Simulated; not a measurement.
# FePt3: single points about a listed cell, part 2 of 2

Aim: see how energy, forces, stress and gap of FePt3 answer to swapped elements. Nothing is relaxed unless a step says so.

DFT PBEsol, scalar-relativistic, plane waves, PAW. Earlier steps stand in the parts before.

### 6 Substitution of an element, cell strained: Pt → Ta, first probe

What differs from the listed cell: Ta takes all sites of Pt, and lengths are scaled by 1.113 as a first guess of the size; strain xx, yy, zz, yz, xz, xy = -1.0, -1.0, -1.0, +0.0, +0.0, +0.0 %.

Input file input.yaml:

```yaml
crystal:
  lattice:
    - [4.260191376, 0.0, 0.0]
    - [0.0, 4.260191376, 0.0]
    - [0.0, 0.0, 4.260191376]
  atoms:
    - { symbol: Fe, position: [0.0, 0.0, 0.0], spin: 4.0 }
    - { symbol: Ta, position: [0.0, 0.5, 0.5] }
    - { symbol: Ta, position: [0.5, 0.0, 0.5] }
    - { symbol: Ta, position: [0.5, 0.5, 0.0] }
basis:
  ecutwfc: 420
kpoints:
  mp_grid: { grid: [4, 4, 4] }
hamiltonian:
  xc: pbesol
scf:
  occupations: { method: gaussian, width: 0.1 }
  lower_state_search: "off"
output:
  forces: true
  stress: true
  eigenvalues: true
  populations: true
magnetization:
  spin_polarized: true
```

Started as:

```bash
dft run input.yaml --threads 1 --pin off --max-ram 2560MiB --backend cpu --events-out ev --progress --plain --runs-dir out
```

The log of the run:

```text
Warning: RAYON_NUM_THREADS=1 ignored (pool sized by the plan → 1); use --threads N
[... 3 set-up lines as earlier in the session ...]
Pseudopotential: Ta, paw, valence charge 13, recommended cutoff 420 eV (normal), Ta.paw
[... 3 set-up lines as earlier in the session ...]
Crystal: 4 atoms, lattice volume = 77.319 Å³
Basis set: ecut = 420 eV, 1503 PW (Γ), exchange–correlation on 60×60×60 points (8 copies of the dense FFT grid, shifted against one another)
Bands: 36, of which v1, the nominal top of the filled ones, is band 28 counted from 1 (27 counted from 0)
[... 1 set-up line as earlier in the session ...]
Space group: Pm-3m (ITA 221), of the structure as read, at distance tolerance 4.3e-5 Å
Magnetic group: BNS 221.92 (UNI 1594), of the structure as read, at distance tolerance 4.3e-5 Å
k-points: 10 of 64
[... 1 set-up line as earlier in the session ...]
Non-local potential: Ta, projectors of the file, l = 0: 3, l = 1: 2, l = 2: 2, l = 3: 1
[... 2 set-up lines as earlier in the session ...]
PAW frozen core: Ta, regenerated for the run's functional, and the local potential with it (the file was generated under x = pbe(κ = 0.804, μ = 0.2195149727645171), c = pbe(β = 0.06672455060314922))
[... 1 set-up line as earlier in the session ...]
PAW one-centre angular grid: Ta, 590 points (default); XC on 64 Gauss nodes
[... 1 set-up line as earlier in the session ...]
Starting moments: Σ|m| = 4 μB on 1 of 4 sites
[... 2 set-up lines as earlier in the session ...]
SCF iter   1: F=—  HF=-33866.906715 eV  |F-HF|=—  |Δ(HF+E_count)|=         —  Δρ=6.07e-2 (↑4.19e-2 ↓6.07e-2)  dr2=3.67e0  dr2_m=1.42e0  M=2.537 μB ∫|m|=3.039 μB  β_m=0.30  ethr=3.10e-3  ⟨swp⟩=4.7  Hψ=2269  notcnv=0
preconditioner: auto → Kerker (q_TF=auto, 2.578 Å⁻¹)  [metal: Δε(μ)=0.009 eV  Ē_g=4.529 eV  σ=0.100 eV  W_gap=0.05  n_scr=26 (ndim 8)  ℏωp=20.3 eV  f_vac=0.000  D(μ)=4.88/eV (n_scr^D=56)]
spin=Collinear: Kerker preconditioning applied to the charge; magnetization (m = ρ↑ − ρ↓) channel mixes plain (no charge-response kernel on spin).
SCF iter   2: F=—  HF=-33866.625854 eV  |F-HF|=—  |Δ(HF+E_count)|=   2.81e-1  Δρ=5.46e-2 (↑5.46e-2 ↓2.21e-2)  dr2=3.72e0  dr2_m=2.74e-1  M=3.175 μB ∫|m|=3.770 μB  β_m=0.30  ethr=3.10e-3  ⟨swp⟩=2.2  Hψ=1011  notcnv=0  defer=49
SCF iter   3: F=—  HF=-33866.457834 eV  |F-HF|=—  |Δ(HF+E_count)|=   1.68e-1  Δρ=6.32e-2 (↑3.01e-2 ↓6.32e-2)  dr2=2.67e0  dr2_m=1.33e0  M=2.524 μB ∫|m|=3.091 μB  β_m=0.30  ethr=3.10e-3  ⟨swp⟩=2.3  Hψ=977  notcnv=0  defer=49
SCF iter   4: F=—  HF=-33866.144138 eV  |F-HF|=—  |Δ(HF+E_count)|=   3.14e-1  Δρ=2.70e-2 (↑2.70e-2 ↓1.88e-2)  dr2=1.64e-1  dr2_m=3.62e-1  M=2.956 μB ∫|m|=3.614 μB  β_m=0.30  ethr=3.10e-3  ⟨swp⟩=2.5  Hψ=1133  notcnv=0  defer=52
SCF iter   5: F=—  HF=-33866.186578 eV  |F-HF|=—  |Δ(HF+E_count)|=   4.24e-2  Δρ=3.18e-2 (↑2.04e-2 ↓3.18e-2)  dr2=1.27e-1  dr2_m=4.79e-1  M=2.649 μB ∫|m|=3.407 μB  β_m=0.30  ethr=2.97e-4  ⟨swp⟩=1.4  Hψ=769  notcnv=0  defer=52
SCF iter   6: F=—  HF=-33866.229110 eV  |F-HF|=—  |Δ(HF+E_count)|=   4.25e-2  Δρ=2.15e-2 (↑1.70e-2 ↓2.15e-2)  dr2=2.34e-2  dr2_m=2.62e-1  M=2.635 μB ∫|m|=3.395 μB  β_m=0.30  ethr=2.30e-4  ⟨swp⟩=2.0  Hψ=842  notcnv=0  defer=52
Mixer restart at iter 6: flushing history
spin-set hold released at iteration 6 (the charge has settled, or the pull on large starting moments outlasts its swing): the magnetisation degrees of freedom join the quasi-Newton model from the next iteration; the mixer history was flushed
SCF iter   7: F=—  HF=-33866.255512 eV  |F-HF|=—  |Δ(HF+E_count)|=   2.64e-2  Δρ=1.50e-2 (↑1.48e-2 ↓1.50e-2)  dr2=2.43e-3  dr2_m=1.56e-1  M=2.611 μB ∫|m|=3.380 μB  β_m=0.65  ethr=4.25e-5  ⟨swp⟩=1.7  Hψ=813  notcnv=0  defer=50
SCF iter   8: F=—  HF=-33866.420119 eV  |F-HF|=—  |Δ(HF+E_count)|=   1.65e-1  Δρ=4.84e-2 (↑8.25e-3 ↓4.84e-2)  dr2=2.94e0  dr2_m=3.03e-1  M=2.093 μB ∫|m|=2.811 μB  β_m=0.21  ethr=4.43e-6  ⟨swp⟩=2.7  Hψ=1466  notcnv=0  defer=47  recentre
SCF iter   9: F=—  HF=-33866.292242 eV  |F-HF|=—  |Δ(HF+E_count)|=   1.28e-1  Δρ=8.44e-3 (↑8.44e-3 ↓4.17e-3)  dr2=1.05e-2  dr2_m=2.75e-2  M=2.532 μB ∫|m|=3.305 μB  β_m=0.70  ethr=4.43e-6  ⟨swp⟩=2.9  Hψ=1589  notcnv=0  defer=40
SCF iter  10: F=—  HF=-33866.300212 eV  |F-HF|=—  |Δ(HF+E_count)|=   7.97e-3  Δρ=1.38e-3 (↑7.34e-4 ↓1.38e-3)  dr2=2.11e-3  dr2_m=1.82e-4  M=2.428 μB ∫|m|=3.181 μB  β_m=0.85  ethr=4.43e-6  ⟨swp⟩=2.0  Hψ=1372  notcnv=0  defer=40
SCF iter  11: F=—  HF=-33866.300306 eV  |F-HF|=—  |Δ(HF+E_count)|=   9.44e-5  Δρ=1.18e-3 (↑2.65e-4 ↓1.18e-3)  dr2=1.63e-3  dr2_m=1.75e-4  M=2.441 μB ∫|m|=3.182 μB  β_m=0.85  ethr=3.83e-6  ⟨swp⟩=1.0  Hψ=680  notcnv=0  defer=40
SCF iter  12: F=—  HF=-33866.300249 eV  |F-HF|=—  |Δ(HF+E_count)|=   5.72e-5  Δρ=3.39e-4 (↑1.80e-4 ↓3.39e-4)  dr2=2.59e-4  dr2_m=5.24e-6  M=2.434 μB ∫|m|=3.170 μB  β_m=0.92  ethr=2.97e-6  ⟨swp⟩=1.8  Hψ=716  notcnv=0  defer=40
SCF iter  13: F=—  HF=-33866.300247 eV  |F-HF|=—  |Δ(HF+E_count)|=   1.66e-6  Δρ=1.57e-4 (↑4.04e-5 ↓1.57e-4)  dr2=3.15e-5  dr2_m=2.61e-6  M=2.438 μB ∫|m|=3.174 μB  β_m=0.92  ethr=4.72e-7  ⟨swp⟩=1.1  Hψ=682  notcnv=0  defer=40
SCF iter  14: F=—  HF=-33866.300250 eV  |F-HF|=—  |Δ(HF+E_count)|=   2.29e-6  Δρ=5.97e-5 (↑3.69e-5 ↓5.97e-5)  dr2=9.02e-6  dr2_m=1.12e-7  M=2.440 μB ∫|m|=3.176 μB  β_m=0.96  ethr=5.73e-8  ⟨swp⟩=1.8  Hψ=726  notcnv=0  defer=40
SCF iter  15: F=—  HF=-33866.300249 eV  |F-HF|=—  |Δ(HF+E_count)|=   2.77e-7  Δρ=2.21e-5 (↑1.06e-5 ↓2.21e-5)  dr2=1.03e-6  dr2_m=2.74e-8  M=2.440 μB ∫|m|=3.175 μB  β_m=0.85  ethr=1.64e-8  ⟨swp⟩=1.1  Hψ=683  notcnv=0  defer=40
SCF iter  16: F=—  HF=-33866.300249 eV  |F-HF|=—  |Δ(HF+E_count)|=   3.03e-8  Δρ=8.57e-6 (↑3.59e-6 ↓8.57e-6)  dr2=1.40e-7  dr2_m=4.72e-9  M=2.439 μB ∫|m|=3.175 μB  β_m=0.92  ethr=1.87e-9  ⟨swp⟩=1.1  Hψ=683  notcnv=0  defer=40
SCF iter  17: F=-33866.300249 eV  HF=-33866.300249 eV  |F-HF|=2.49e-9  |Δ(HF+E_count)|=   5.13e-9  Δρ=1.18e-6 (↑4.09e-7 ↓1.18e-6)  dr2=2.53e-9  dr2_m=1.15e-10  M=2.439 μB ∫|m|=3.175 μB  ethr=1.82e-10  ⟨swp⟩=8.6  Hψ=1979  notcnv=0
SCF 1 converged in 17 iterations: F = -33866.300249 eV  dr2 = 2.53e-9
SCF converged after 17 iterations
Magnetization: 2.4394 μB (28.7197 up, 26.2803 down)
Absolute magnetization: 3.1753 μB (∫|ρ↑−ρ↓|, with the PAW one-centre terms)
Spin contamination: 0.6047 ħ² per cell (⟨S²⟩ above its minimum at these occupations)
Per-site moments (μB) at R_I (Å): [(2.74780366613591, 1.2426192120878452), (-0.06037382343366505, 1.2426192120878452), (-0.06037382343366538, 1.2426192120878452), (-0.06037382343366529, 1.2426192120878452)]
Free energy (F): -33866.300249 eV
Harris-Foulkes:  -33866.300249 eV  (|F-HF|=2.49e-9)
Internal energy: -33866.262957 eV  (E = F + TS)
E sigma→0 (E₀):  -33866.281603 eV
Entropy (-TS):   -0.037292 eV (-9.323 meV/atom)
Fermi energy:    15.426465 eV
--- Per-component energies (eV) ---
  E_band       = -714.310711
  E_kinetic    = 1426.031254
  E_local      = -4517.482112  (includes V_loc(G=0)·N_el)
  E_nonlocal   = 270.706987
  E_hartree    = 1748.940278
  E_xc         = -759.338504
  E_vxc        = -751.371211  (∫ρ·V_xc dr)
  E_paw        = -26150.399417  (= ΣΔE_a)
  E_vpaw       = -640.080223  (= ΣTr[D̂ρ^β])
  E_aug_tail   = 0.001241  (compensation charges beyond the density's cutoff)
  E_ewald      = -5885.542826
  E_core_change = 0.820141  (= ΣΔE_core)
  E_smearing   = -0.037292  (= −TS)
  E_closure    = -0.000000  (closes the sum)
  Σ components = -33866.300249   (vs F -33866.300249, Δ=0.00e0)
--- Forces (eV/Å), atoms counted from 1 ---
  atom   1  Fe    -0.00000000     0.00000000    -0.00000000
  atom   2  Ta     0.00000000    -0.00000000     0.00000000
  atom   3  Ta    -0.00000000    -0.00000000     0.00000000
  atom   4  Ta    -0.00000000    -0.00000000     0.00000000
  max |Σ_I F_I| component: 2.48e-29 eV/Å
--- Stress (GPa, compression-positive) ---
      -23.099019       0.000000       0.000000
        0.000000     -23.099019       0.000000
        0.000000       0.000000     -23.099019
  P = ⅓ Tr σ = -23.0990 GPa (-230.990 kbar)
--- Band table (eV; the first three rows and the last of 20) ---
  k-point 0 ↑: bands = ["-72.7612", "-52.3736", "-52.2978", "-52.2978", "-38.9134", "-38.9134", "-38.9134", "-19.0864", "-19.0864", "-19.0864", "-18.7274", "-18.7274", "-18.7274", "-18.4772", "-18.4772", "-18.4772", "7.8058", "11.2558", "11.5293", "11.5293", "12.1966", "12.1966", "12.1966", "14.3313", "14.3313", "14.3313", "14.9687", "14.9687", "17.6647", "17.6647", "17.6647", "18.2326", "18.2326", "18.2326", "19.6544", "19.6544"]
  k-point 1 ↑: bands = ["-72.7612", "-52.3640", "-52.3074", "-52.2977", "-38.9134", "-38.9133", "-38.9133", "-19.0388", "-19.0388", "-19.0082", "-18.7452", "-18.7452", "-18.7330", "-18.5735", "-18.5108", "-18.5108", "8.5193", "11.4646", "11.8828", "11.9326", "12.4260", "12.5071", "12.5071", "14.1285", "14.1757", "14.4240", "14.4240", "15.2467", "16.2637", "16.2637", "16.6875", "17.9084", "18.3722", "18.6370", "18.6370", "19.3375"]
  k-point 2 ↑: bands = ["-72.7612", "-52.3484", "-52.3230", "-52.2976", "-38.9134", "-38.9133", "-38.9133", "-18.9737", "-18.9737", "-18.8444", "-18.7806", "-18.7806", "-18.7554", "-18.7385", "-18.5442", "-18.5442", "10.1136", "10.5139", "12.3768", "12.7587", "12.7676", "13.0092", "13.0092", "13.2640", "13.8135", "14.1620", "14.1620", "15.9314", "15.9314", "16.0063", "16.2644", "16.7208", "17.6233", "17.6441", "17.7747", "17.7747"]
  k-point 9 ↓: bands = ["-69.7679", "-52.3442", "-52.3442", "-52.3442", "-35.9816", "-35.9816", "-35.9816", "-19.2709", "-19.0907", "-19.0907", "-19.0907", "-18.5658", "-18.5658", "-18.5658", "-18.4798", "-18.4798", "11.2781", "11.5502", "11.5502", "11.5502", "15.4685", "15.4685", "15.4685", "15.5468", "15.5468", "15.6444", "15.6444", "15.6444", "15.6676", "15.6676", "15.6676", "16.1801", "18.3794", "18.3794", "18.3794", "19.1779"]
--- Löwdin populations: 4 sites ---
  site symbol       q [e]    m [muB]
     0     Fe     15.5193     2.7309
     1     Ta     12.9540    -0.0854
     2     Ta     12.9540    -0.0854
     3     Ta     12.9540    -0.0854
  spilling = 0.011247 (of n_electrons = 55.000000)
```

It took 2.8 s on 1 thread of Intel Xeon 6975P-C (Granite Rapids), shared host; peak memory 0.42 GiB.

Site by site:

| atom | moment in the atom's sphere (μB) | Löwdin electrons |
| --- | --- | --- |
| Fe1 | 2.75 | 15.52 |
| Ta2 | -0.06 | 12.95 |
| Ta3 | -0.06 | 12.95 |
| Ta4 | -0.06 | 12.95 |

The Löwdin counts miss 0.62 of the 55 electrons, which the atomic orbitals do not span, so they are no charges.

### 7 One element swapped, cell strained: Pt → Ta

Edit input.yaml of step 6 so:

```diff
@@ -6,3 +6,3 @@
   atoms:
-    - { symbol: Fe, position: [0.0, 0.0, 0.0], spin: 4.0 }
+    - { symbol: Fe, position: [0.0, 0.0, 0.0], spin: 3.02 }
     - { symbol: Ta, position: [0.0, 0.5, 0.5] }
@@ -13,3 +13,3 @@
 kpoints:
-  mp_grid: { grid: [4, 4, 4] }
+  mp_grid: { grid: [10, 10, 10] }
 hamiltonian:
@@ -18,3 +18,2 @@
   occupations: { method: gaussian, width: 0.1 }
-  lower_state_search: "off"
 output:
```

Started as:

```bash
dft run input.yaml --threads 1 --pin off --max-ram 2560MiB --backend cpu --events-out ev --progress --plain --runs-dir out
```

The log of the run:

```text
Warning: RAYON_NUM_THREADS=1 ignored (pool sized by the plan → 1); use --threads N
[... 7 set-up lines as earlier in the session ...]
Crystal: 4 atoms, lattice volume = 77.319 Å³
Basis set: ecut = 420 eV, 1503 PW (Γ), exchange–correlation on 60×60×60 points (8 copies of the dense FFT grid, shifted against one another)
Bands: 35, of which v1, the nominal top of the filled ones, is band 28 counted from 1 (27 counted from 0)
[... 2 set-up lines as earlier in the session ...]
Magnetic group: BNS 221.92 (UNI 1594), of the structure as read, at distance tolerance 4.3e-5 Å
k-points: 56 of 1000
[... 8 set-up lines as earlier in the session ...]
Starting moments: Σ|m| = 3.02 μB on 1 of 4 sites
[... 2 set-up lines as earlier in the session ...]
SCF iter   1: F=—  HF=-33866.953931 eV  |F-HF|=—  |Δ(HF+E_count)|=         —  Δρ=3.19e-2 (↑3.19e-2 ↓2.45e-2)  dr2=2.14e0  dr2_m=6.52e-2  M=2.297 μB ∫|m|=3.058 μB  β_m=0.30  ethr=3.10e-3  ⟨swp⟩=4.7  Hψ=12533  notcnv=0
Mixer restart at iter 1: flushing history
preconditioner: auto → Kerker (q_TF=auto, 2.578 Å⁻¹)  [metal: Δε(μ)=0.006 eV  Ē_g=4.105 eV  σ=0.100 eV  W_gap=0.03  n_scr=26 (ndim 8)  ℏωp=20.3 eV  f_vac=0.000  D(μ)=4.73/eV (n_scr^D=56)]
spin=Collinear: Kerker preconditioning applied to the charge; magnetization (m = ρ↑ − ρ↓) channel mixes plain (no charge-response kernel on spin).
SCF iter   2: F=—  HF=-33866.473525 eV  |F-HF|=—  |Δ(HF+E_count)|=   4.80e-1  Δρ=1.90e-2 (↑1.90e-2 ↓1.81e-2)  dr2=1.15e0  dr2_m=2.43e-2  M=2.272 μB ∫|m|=3.085 μB  β_m=0.54  ethr=3.10e-3  ⟨swp⟩=2.0  Hψ=5372  notcnv=0  defer=166
SCF iter   3: F=—  HF=-33866.445771 eV  |F-HF|=—  |Δ(HF+E_count)|=   2.78e-2  Δρ=1.23e-2 (↑1.23e-2 ↓8.12e-3)  dr2=2.11e-1  dr2_m=9.90e-3  M=2.191 μB ∫|m|=3.096 μB  β_m=0.53  ethr=2.10e-3  ⟨swp⟩=3.0  Hψ=6244  notcnv=0  defer=175
SCF iter   4: F=—  HF=-33866.375607 eV  |F-HF|=—  |Δ(HF+E_count)|=   7.02e-2  Δρ=3.19e-3 (↑2.05e-3 ↓3.19e-3)  dr2=3.24e-2  dr2_m=5.42e-4  M=2.150 μB ∫|m|=3.102 μB  β_m=0.70  ethr=3.84e-4  ⟨swp⟩=2.2  Hψ=6671  notcnv=0  defer=156
SCF iter   5: F=—  HF=-33866.365159 eV  |F-HF|=—  |Δ(HF+E_count)|=   1.04e-2  Δρ=3.87e-3 (↑6.14e-4 ↓3.87e-3)  dr2=1.17e-2  dr2_m=2.38e-3  M=2.181 μB ∫|m|=3.141 μB  β_m=0.56  ethr=5.90e-5  ⟨swp⟩=2.0  Hψ=5421  notcnv=0  defer=154
SCF iter   6: F=—  HF=-33866.367588 eV  |F-HF|=—  |Δ(HF+E_count)|=   2.43e-3  Δρ=3.28e-3 (↑3.77e-4 ↓3.28e-3)  dr2=8.00e-3  dr2_m=2.00e-3  M=2.188 μB ∫|m|=3.150 μB  β_m=0.78  ethr=2.12e-5  ⟨swp⟩=1.3  Hψ=4002  notcnv=0  defer=154
SCF iter   7: F=—  HF=-33866.370193 eV  |F-HF|=—  |Δ(HF+E_count)|=   2.61e-3  Δρ=1.10e-3 (↑2.26e-4 ↓1.10e-3)  dr2=7.23e-4  dr2_m=3.04e-4  M=2.196 μB ∫|m|=3.167 μB  β_m=0.86  ethr=1.45e-5  ⟨swp⟩=2.0  Hψ=4916  notcnv=0  defer=154
SCF iter   8: F=—  HF=-33866.370346 eV  |F-HF|=—  |Δ(HF+E_count)|=   1.53e-4  Δρ=2.79e-4 (↑1.06e-4 ↓2.79e-4)  dr2=3.80e-5  dr2_m=2.59e-5  M=2.197 μB ∫|m|=3.175 μB  β_m=0.93  ethr=1.31e-6  ⟨swp⟩=1.9  Hψ=5040  notcnv=0  defer=150
SCF iter   9: F=—  HF=-33866.370356 eV  |F-HF|=—  |Δ(HF+E_count)|=   9.39e-6  Δρ=1.10e-5 (↑8.99e-6 ↓1.10e-5)  dr2=3.18e-7  dr2_m=2.79e-8  M=2.196 μB ∫|m|=3.177 μB  β_m=0.97  ethr=6.92e-8  ⟨swp⟩=2.0  Hψ=5142  notcnv=0  defer=150
SCF iter  10: F=—  HF=-33866.370356 eV  |F-HF|=—  |Δ(HF+E_count)|=   1.52e-7  Δρ=4.02e-6 (↑2.82e-6 ↓4.02e-6)  dr2=2.09e-8  dr2_m=4.32e-9  M=2.196 μB ∫|m|=3.177 μB  β_m=0.98  ethr=5.79e-10  ⟨swp⟩=2.0  Hψ=5492  notcnv=0  defer=150
SCF iter  11: F=-33866.370356 eV  HF=-33866.370356 eV  |F-HF|=3.18e-8  |Δ(HF+E_count)|=   8.29e-9  Δρ=5.09e-6 (↑5.69e-7 ↓5.09e-6)  dr2=3.47e-8  dr2_m=3.92e-9  M=2.196 μB ∫|m|=3.177 μB  ethr=3.80e-11  ⟨swp⟩=6.6  Hψ=12809  notcnv=0
SCF 1 converged in 11 iterations: F = -33866.370356 eV  dr2 = 3.47e-8
SCF converged after 11 iterations
Magnetization: 2.1956 μB (28.5978 up, 26.4022 down)
Absolute magnetization: 3.1772 μB (∫|ρ↑−ρ↓|, with the PAW one-centre terms)
Spin contamination: 0.5985 ħ² per cell (⟨S²⟩ above its minimum at these occupations)
Per-site moments (μB) at R_I (Å): [(2.665560791349753, 1.2426192120878452), (-0.09817720352303119, 1.2426192120878452), (-0.09817720352303144, 1.2426192120878452), (-0.09817720352303144, 1.2426192120878452)]
Free energy (F): -33866.370356 eV
Harris-Foulkes:  -33866.370356 eV  (|F-HF|=3.18e-8)
Internal energy: -33866.343349 eV  (E = F + TS)
E sigma→0 (E₀):  -33866.356853 eV
Entropy (-TS):   -0.027007 eV (-6.752 meV/atom)
Fermi energy:    15.453222 eV
--- Per-component energies (eV) ---
  E_band       = -714.543068
  E_kinetic    = 1426.037335
  E_local      = -4517.199284  (includes V_loc(G=0)·N_el)
  E_nonlocal   = 270.392028
  E_hartree    = 1748.738841
  E_xc         = -759.332641
  E_vxc        = -751.362390  (∫ρ·V_xc dr)
  E_paw        = -26150.258184  (= ΣΔE_a)
  E_vpaw       = -639.899623  (= ΣTr[D̂ρ^β])
  E_aug_tail   = 0.001241  (compensation charges beyond the density's cutoff)
  E_ewald      = -5885.542826
  E_core_change = 0.820141  (= ΣΔE_core)
  E_smearing   = -0.027007  (= −TS)
  E_closure    = 0.000000  (closes the sum)
  Σ components = -33866.370356   (vs F -33866.370356, Δ=0.00e0)
--- Forces (eV/Å), atoms counted from 1 ---
  atom   1  Fe    -0.00000000     0.00000000     0.00000000
  atom   2  Ta     0.00000000    -0.00000000    -0.00000000
  atom   3  Ta     0.00000000    -0.00000000    -0.00000000
  atom   4  Ta     0.00000000    -0.00000000     0.00000000
  max |Σ_I F_I| component: 6.40e-29 eV/Å
--- Stress (GPa, compression-positive) ---
      -23.615232      -0.000000       0.000000
        0.000000     -23.615232       0.000000
        0.000000       0.000000     -23.615232
  P = ⅓ Tr σ = -23.6152 GPa (-236.152 kbar)
--- Band table (eV; the first three rows and the last of 112) ---
  k-point 0 ↑: bands = ["-72.7085", "-52.3804", "-52.3046", "-52.3046", "-38.8610", "-38.8610", "-38.8610", "-19.0908", "-19.0908", "-19.0908", "-18.7252", "-18.7252", "-18.7252", "-18.4840", "-18.4840", "-18.4840", "7.8187", "11.2485", "11.5561", "11.5561", "12.2313", "12.2313", "12.2313", "14.3549", "14.3549", "14.3549", "14.9927", "14.9927", "17.6844", "17.6844", "17.6844", "18.2572", "18.2572", "18.2572", "19.6521"]
  k-point 1 ↑: bands = ["-72.7085", "-52.3788", "-52.3062", "-52.3045", "-38.8610", "-38.8610", "-38.8610", "-19.0825", "-19.0825", "-19.0778", "-18.7279", "-18.7279", "-18.7263", "-18.5005", "-18.4904", "-18.4904", "7.9365", "11.3275", "11.5877", "11.6303", "12.2714", "12.2843", "12.2843", "14.3200", "14.3807", "14.3807", "14.8603", "15.0325", "17.1771", "17.1771", "17.4391", "18.1924", "18.6500", "18.6500", "19.4278"]
  k-point 2 ↑: bands = ["-72.7085", "-52.3741", "-52.3109", "-52.3045", "-38.8611", "-38.8610", "-38.8610", "-19.0592", "-19.0592", "-19.0398", "-18.7364", "-18.7364", "-18.7290", "-18.5476", "-18.5071", "-18.5071", "8.2817", "11.4706", "11.7308", "11.8318", "12.3858", "12.4377", "12.4377", "14.2180", "14.4345", "14.4345", "14.4698", "15.1619", "16.5366", "16.5366", "16.9366", "18.0304", "18.7885", "18.7889", "18.7889"]
  k-point 55 ↓: bands = ["-69.7948", "-52.3666", "-52.3666", "-52.3666", "-36.0073", "-36.0073", "-36.0073", "-19.3123", "-19.1076", "-19.1076", "-19.1076", "-18.5827", "-18.5827", "-18.5827", "-18.5202", "-18.5202", "11.2649", "11.5182", "11.5182", "11.5182", "15.4322", "15.4322", "15.4322", "15.5408", "15.5408", "15.6475", "15.6475", "15.6475", "15.6555", "15.6555", "15.6555", "16.1212", "18.3469", "18.3469", "18.3469"]
--- Löwdin populations: 4 sites ---
  site symbol       q [e]    m [muB]
     0     Fe     15.5231     2.6600
     1     Ta     12.9412    -0.1403
     2     Ta     12.9412    -0.1403
     3     Ta     12.9412    -0.1403
  spilling = 0.011876 (of n_electrons = 55.000000)
```

It took 11 s on 1 thread of Intel Xeon 6975P-C (Granite Rapids), shared host; peak memory 0.57 GiB.

By site:

| atom | moment in the atom's sphere (μB) | Löwdin electrons |
| --- | --- | --- |
| Fe1 | 2.67 | 15.52 |
| Ta2 | -0.10 | 12.94 |
| Ta3 | -0.10 | 12.94 |
| Ta4 | -0.10 | 12.94 |

The Löwdin counts miss 0.65 of the 55 electrons, which the atomic orbitals do not span, so they are no charges.

### 8 Results

This closing draws on all 2 parts.

| step | case | energy (meV/atom) | pressure (GPa) | largest force (eV/Å) | gap on the mesh (eV) |
| --- | --- | --- | --- | --- | --- |
|  | listed cell | 0 | -0.9 | 0.00 | 0.00 |
| 7 | one element swapped, cell strained: Pt → Ta | n/a | -23.6 | 0.00 | 0.00 |

Energies are counted from the listed cell, with the smearing taken to zero. Other atoms or functionals have another zero of energy (n/a). A gap of 0.00 means none on the mesh at this level.

**Reading.** The listed cell carries -0.9 GPa and forces up to 0.00 eV/Å at this level, so it is close to this functional's equilibrium. The runs treat Ta without spin-orbit coupling.
